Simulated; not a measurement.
# H: optics and band edges, part 3 of 3

What do the bands imply for light and for carriers? Levels are solved on a fine mesh after the ground state. Runs: cell and atoms relaxed (PAW); reference run (PAW); unstrained (PAW); all lengths changed by -0.5 % (PAW); all lengths changed by +0.5 % (PAW); z strained by -0.5 %, x and y held (PAW); z strained by +0.5 %, x and y held (PAW); equal xy, yz and zx engineering shears of -0.5 % (PAW); equal xy, yz and zx engineering shears of +0.5 % (PAW); atom 1 moved by (0.010, 0.010, 0.010) Å (PAW); atom 1 moved by (-0.010, -0.010, -0.010) Å (PAW).

DFT LDA. Earlier steps stand in the parts before.

## (10) Z strained by +0.5 %, x and y held, PAW

input.yaml

```yaml
crystal:
  lattice:
    - [-1.41313013102, 1.41313013102, 1.94120719855]
    - [1.41313013102, -1.41313013102, 1.94120719855]
    - [1.41313013102, 1.41313013102, -1.94120719855]
  atoms:
    - { symbol: H, position: [0.900204984193, 0.900204984193, 0.0] }
    - { symbol: H, position: [0.099795015807, 0.099795015807, 0.0] }
kpoints:
  mp_grid: { grid: [10, 10, 10] }
scf:
  occupations: { method: fixed }
  convergence: { dr2_threshold: 1.0e-10 }
hamiltonian:
  xc: lda
  pseudopotentials: { kind: paw }
output:
  forces: true
  stress: true
  eigenstates:
    kpoints:
      - [0.0, 0.0, 0.0]
      - [0.5, 0.0, -0.5]
      - [0.0, 0.5, 0.0]
      - [0.5, 0.0, 0.0]
      - [0.0, 0.5, -0.5]
      - [1.5, -0.5, -0.5]
      - [-0.5, 0.5, 0.0]
      - [0.0, 0.0, -0.5]
relax:
  f_tol: 0.002
  max_steps: 30
```

Started as:

```
> dft run input.yaml --threads 1 --pin off --max-ram 3072MiB --backend cpu --events-out ev --progress --plain --runs-dir out
```

The log of the run (excerpt; [...] marks lines left out):

```text
[...]
Pseudopotentials: kind: paw
Pseudopotential: H, paw, valence charge 1, recommended cutoff 420 eV (normal), H.paw
Functional definition: SPW92
[...]
Crystal: 2 atoms, lattice volume = 15.506 Å³
Basis set: ecut = 420 eV, 323 PW (Γ)
Bands: 5, of which v1, the nominal top of the filled ones, is band 1 counted from 1 (0 counted from 0)
Symmetry: 16 space group operations
[...]
--- Band table (eV; the first three rows and the last of 102) ---
  k-point 0: bands = ["-10.9291", "10.2871", "12.8375", "21.0981", "21.0981"]
[...]
--- Relaxed structure (3 steps of the walk, 3 accepted, 0 SCFs on fresh bases) ---
  F+E_penalty+E_count = -31.06766332 eV   max|allowed force component| = 1.569e-5 eV/Å
  atoms:
    - { symbol: H, position: [0.9006975238760303, 0.9006975238760303, 1.2893478129005789e-37] }
    - { symbol: H, position: [0.09930247612396972, 0.09930247612396972, -1.2893478129005789e-37] }
```

Wall time 1.4 s (1 thread of Arm Neoverse V2, shared host); peak memory 0.25 GiB.

Gap on the 10×10×10 mesh: 7.2249 eV.

## (11) Equal xy, yz and zx engineering shears of -0.5 %, PAW

input.yaml: that of step 10 with these lines changed.

```diff
@@ -2,5 +2,5 @@
   lattice:
-    - [-1.41313013102, 1.41313013102, 1.94120719855]
-    - [1.41313013102, -1.41313013102, 1.94120719855]
-    - [1.41313013102, 1.41313013102, -1.94120719855]
+    - [-1.42149182998, 1.41183408272, 1.93154945129]
+    - [1.41183408272, -1.42149182998, 1.93154945129]
+    - [1.41442617932, 1.41442617932, -1.93861510195]
   atoms:
```

Started as:

```
> dft run input.yaml --threads 1 --pin off --max-ram 3072MiB --backend cpu --events-out ev --progress --plain --runs-dir out
```

The log of the run (excerpt; [...] marks lines left out):

```text
[...]
[... 3 set-up lines as earlier in the session ...]
[...]
Crystal: 2 atoms, lattice volume = 15.428 Å³
Basis set: ecut = 420 eV, 315 PW (Γ)
Bands: 5, of which v1, the nominal top of the filled ones, is band 1 counted from 1 (0 counted from 0)
Symmetry: 4 space group operations
[...]
  P = ⅓ Tr σ = -0.0269 GPa (-0.269 kbar)
--- Band table (eV; the first three rows and the last of 282) ---
  k-point 0: bands = ["-10.9380", "10.3589", "12.8907", "21.1871", "21.1895"]
[...]
--- Relaxed structure (1 steps of the walk, 1 accepted, 0 SCFs on fresh bases) ---
  F+E_penalty+E_count = -31.06765857 eV   max|allowed force component| = 4.683e-4 eV/Å
  atoms:
    - { symbol: H, position: [0.900204984193, 0.900204984193, 6.678685382510707e-17] }
    - { symbol: H, position: [0.099795015807, 0.099795015807, 7.26415455565288e-18] }
```

Run time: 2.1 s. Hardware: 1 thread of Arm Neoverse V2, shared host; peak memory 0.27 GiB.

Gap on the 10×10×10 mesh: 7.1602 eV.

## (12) Equal xy, yz and zx engineering shears of +0.5 %, PAW

input.yaml: that of step 11 with these lines changed.

```diff
@@ -2,5 +2,5 @@
   lattice:
-    - [-1.42149182998, 1.41183408272, 1.93154945129]
-    - [1.41183408272, -1.42149182998, 1.93154945129]
-    - [1.41442617932, 1.41442617932, -1.93861510195]
+    - [-1.40476843207, 1.41442617932, 1.93154945129]
+    - [1.41442617932, -1.40476843207, 1.93154945129]
+    - [1.41183408272, 1.41183408272, -1.92448380064]
   atoms:
```

Started as:

```
> dft run input.yaml --threads 1 --pin off --max-ram 3072MiB --backend cpu --events-out ev --progress --plain --runs-dir out
```

The log of the run (excerpt; [...] marks lines left out):

```text
[...]
[... 3 set-up lines as earlier in the session ...]
[...]
Crystal: 2 atoms, lattice volume = 15.428 Å³
Basis set: ecut = 420 eV, 319 PW (Γ)
Bands: 5, of which v1, the nominal top of the filled ones, is band 1 counted from 1 (0 counted from 0)
[... 1 set-up line as earlier in the session ...]
[...]
--- Band table (eV; the first three rows and the last of 282) ---
  k-point 0: bands = ["-10.9381", "10.3587", "12.8901", "21.1829", "21.1935"]
[...]
--- Relaxed structure (1 steps of the walk, 1 accepted, 0 SCFs on fresh bases) ---
  F+E_penalty+E_count = -31.06765622 eV   max|allowed force component| = 4.780e-4 eV/Å
  atoms:
    - { symbol: H, position: [0.9002049841929997, 0.9002049841929997, -9.80118763926896e-17] }
    - { symbol: H, position: [0.09979501580699997, 0.09979501580699997, -5.421010862427522e-18] }
```

It took 1.9 s on 1 thread of Arm Neoverse V2, shared host; peak memory 0.27 GiB.

Gap on the 10×10×10 mesh: 7.1602 eV.

## (13) Atom 1 moved by (0.010, 0.010, 0.010) Å, PAW

input.yaml

```yaml
crystal:
  lattice:
    - [-1.41313013102, 1.41313013102, 1.93154945129]
    - [1.41313013102, -1.41313013102, 1.93154945129]
    - [1.41313013102, 1.41313013102, -1.93154945129]
  atoms:
    - { symbol: H, position: [0.906331824141, 0.906331824141, 0.007076489122] }
    - { symbol: H, position: [0.099795015807, 0.099795015807, 0.0] }
kpoints:
  mp_grid: { grid: [10, 10, 10] }
scf:
  occupations: { method: fixed }
  convergence: { dr2_threshold: 1.0e-10 }
hamiltonian:
  xc: lda
  pseudopotentials: { kind: paw }
output:
  forces: true
  stress: true
  eigenstates:
    kpoints:
      - [0.0, 0.0, 0.0]
      - [0.5, 0.0, -0.5]
      - [0.0, 0.5, 0.0]
      - [0.5, 0.0, 0.0]
      - [0.0, 0.5, -0.5]
      - [1.5, -0.5, -0.5]
      - [-0.5, 0.5, 0.0]
      - [0.0, 0.0, -0.5]
  eigenvalues: true
```

Started as:

```
> dft run input.yaml --threads 1 --pin off --max-ram 3072MiB --backend cpu --events-out ev --progress --plain --runs-dir out
```

The log of the run (excerpt; [...] marks lines left out):

```text
[...]
[... 3 set-up lines as earlier in the session ...]
[...]
Crystal: 2 atoms, lattice volume = 15.429 Å³
Basis set: ecut = 420 eV, 315 PW (Γ)
Bands: 5, of which v1, the nominal top of the filled ones, is band 1 counted from 1 (0 counted from 0)
[... 1 set-up line as earlier in the session ...]
[...]
--- Forces (eV/Å), atoms counted from 1 ---
  atom   1  H      0.00328167     0.00328167    -0.31570477
  atom   2  H     -0.00328167    -0.00328167     0.31570477
[...]
--- Stress (GPa, compression-positive) ---
       -0.036226       0.000691      -0.026367
        0.000691      -0.036226      -0.026367
       -0.026367      -0.026367       2.466414
  P = ⅓ Tr σ = 0.7980 GPa (7.980 kbar)
--- Band table (eV; the first three rows and the last of 282) ---
  k-point 0: bands = ["-10.9658", "10.2647", "13.0271", "21.1730", "21.1739"]
[...]
```

Wall time 1.8 s (1 thread of Arm Neoverse V2, shared host); peak memory 0.26 GiB.

Gap on the 10×10×10 mesh: 7.2751 eV.

## (14) Atom 1 moved by (-0.010, -0.010, -0.010) Å, PAW

input.yaml: that of step 13 with these lines changed.

```diff
@@ -6,3 +6,3 @@
   atoms:
-    - { symbol: H, position: [0.906331824141, 0.906331824141, 0.007076489122] }
+    - { symbol: H, position: [0.894078144245, 0.894078144245, -0.007076489122] }
     - { symbol: H, position: [0.099795015807, 0.099795015807, 0.0] }
```

Started as:

```
> dft run input.yaml --threads 1 --pin off --max-ram 3072MiB --backend cpu --events-out ev --progress --plain --runs-dir out
```

The log of the run (excerpt; [...] marks lines left out):

```text
[...]
[... 3 set-up lines as earlier in the session ...]
[...]
Crystal: 2 atoms, lattice volume = 15.429 Å³
Basis set: ecut = 420 eV, 315 PW (Γ)
Bands: 5, of which v1, the nominal top of the filled ones, is band 1 counted from 1 (0 counted from 0)
[... 1 set-up line as earlier in the session ...]
[...]
--- Forces (eV/Å), atoms counted from 1 ---
  atom   1  H      0.00473318     0.00473318     0.30256585
  atom   2  H     -0.00473318    -0.00473318    -0.30256585
[...]
--- Stress (GPa, compression-positive) ---
       -0.028044      -0.000151      -0.038721
       -0.000151      -0.028044      -0.038721
       -0.038721      -0.038721      -2.468221
  P = ⅓ Tr σ = -0.8414 GPa (-8.414 kbar)
--- Band table (eV; the first three rows and the last of 282) ---
  k-point 0: bands = ["-10.9100", "10.4563", "12.7541", "21.2050", "21.2058"]
[...]
```

Run time: 1.7 s. Hardware: 1 thread of Arm Neoverse V2, shared host; peak memory 0.26 GiB.

Gap on the 10×10×10 mesh: 7.0221 eV.

## (15) Side by side

| run | mesh | gap (eV) | direct gap (eV) | ε∞ (xx) |
| --- | --- | --- | --- | --- |
| reference run, PAW | 16×16×16 | 7.186 | 7.728 | 1.90 |

Deformation potentials: slopes of each set's centre against the top valence set, and in brackets the rate at which a degenerate set splits.

| point | side | bands | level (eV) | d/d ln V (eV) | d/d εzz (eV) | d/d shear (eV) | d/d move (eV/Å) |
| --- | --- | --- | --- | --- | --- | --- | --- |
| Γ | conduction | 1 | 16.50 | -9.55 | -5.60 | -0.02 | -0.65 |
| N | conduction | 1 | 7.19 | 3.10 | 7.91 | -5.07 | 9.35 |
| N | conduction | 1 | 7.19 | 3.10 | 7.91 | 5.06 | 5.21 |
| M | conduction | 1 | 7.73 | 2.52 | -3.32 | 0.00 | 9.04 |
| X | conduction | 1 | 10.06 | 1.05 | 9.99 | 7.52 | 5.39 |
| X | conduction | 1 | 10.06 | 1.05 | 9.99 | -7.52 | 5.40 |

## (16) Summary of results

This closing draws on all 3 parts.

```
                                    quantity             value
                                   gap (PAW)           7.19 eV
                            least direct gap           7.73 eV
                             ε∞ (xx, yy, zz)  1.90, 1.90, 2.51
           strongest local maximum of Im εxx            9.2 eV
           peak of the loss function along x           16.6 eV
volume deformation potential of the gap to N           3.10 eV
```

The gap is 7.19 eV, indirect; absorption without phonons starts at 7.73 eV. It is a Kohn-Sham gap, and the spectra are not shifted. The spectra hold no excitons and no local fields. The gap to N widens as the cell expands, by 31 meV for each per cent of volume. Cautions: frozen-core PAW files fitted under PBE, their cores solved anew for the functional of the run; semilocal gaps are low, and what follows the gap (onsets, screening, light masses) shifts with it; no dispersion correction, so the spacing and stiffness between layers or molecules are poor.
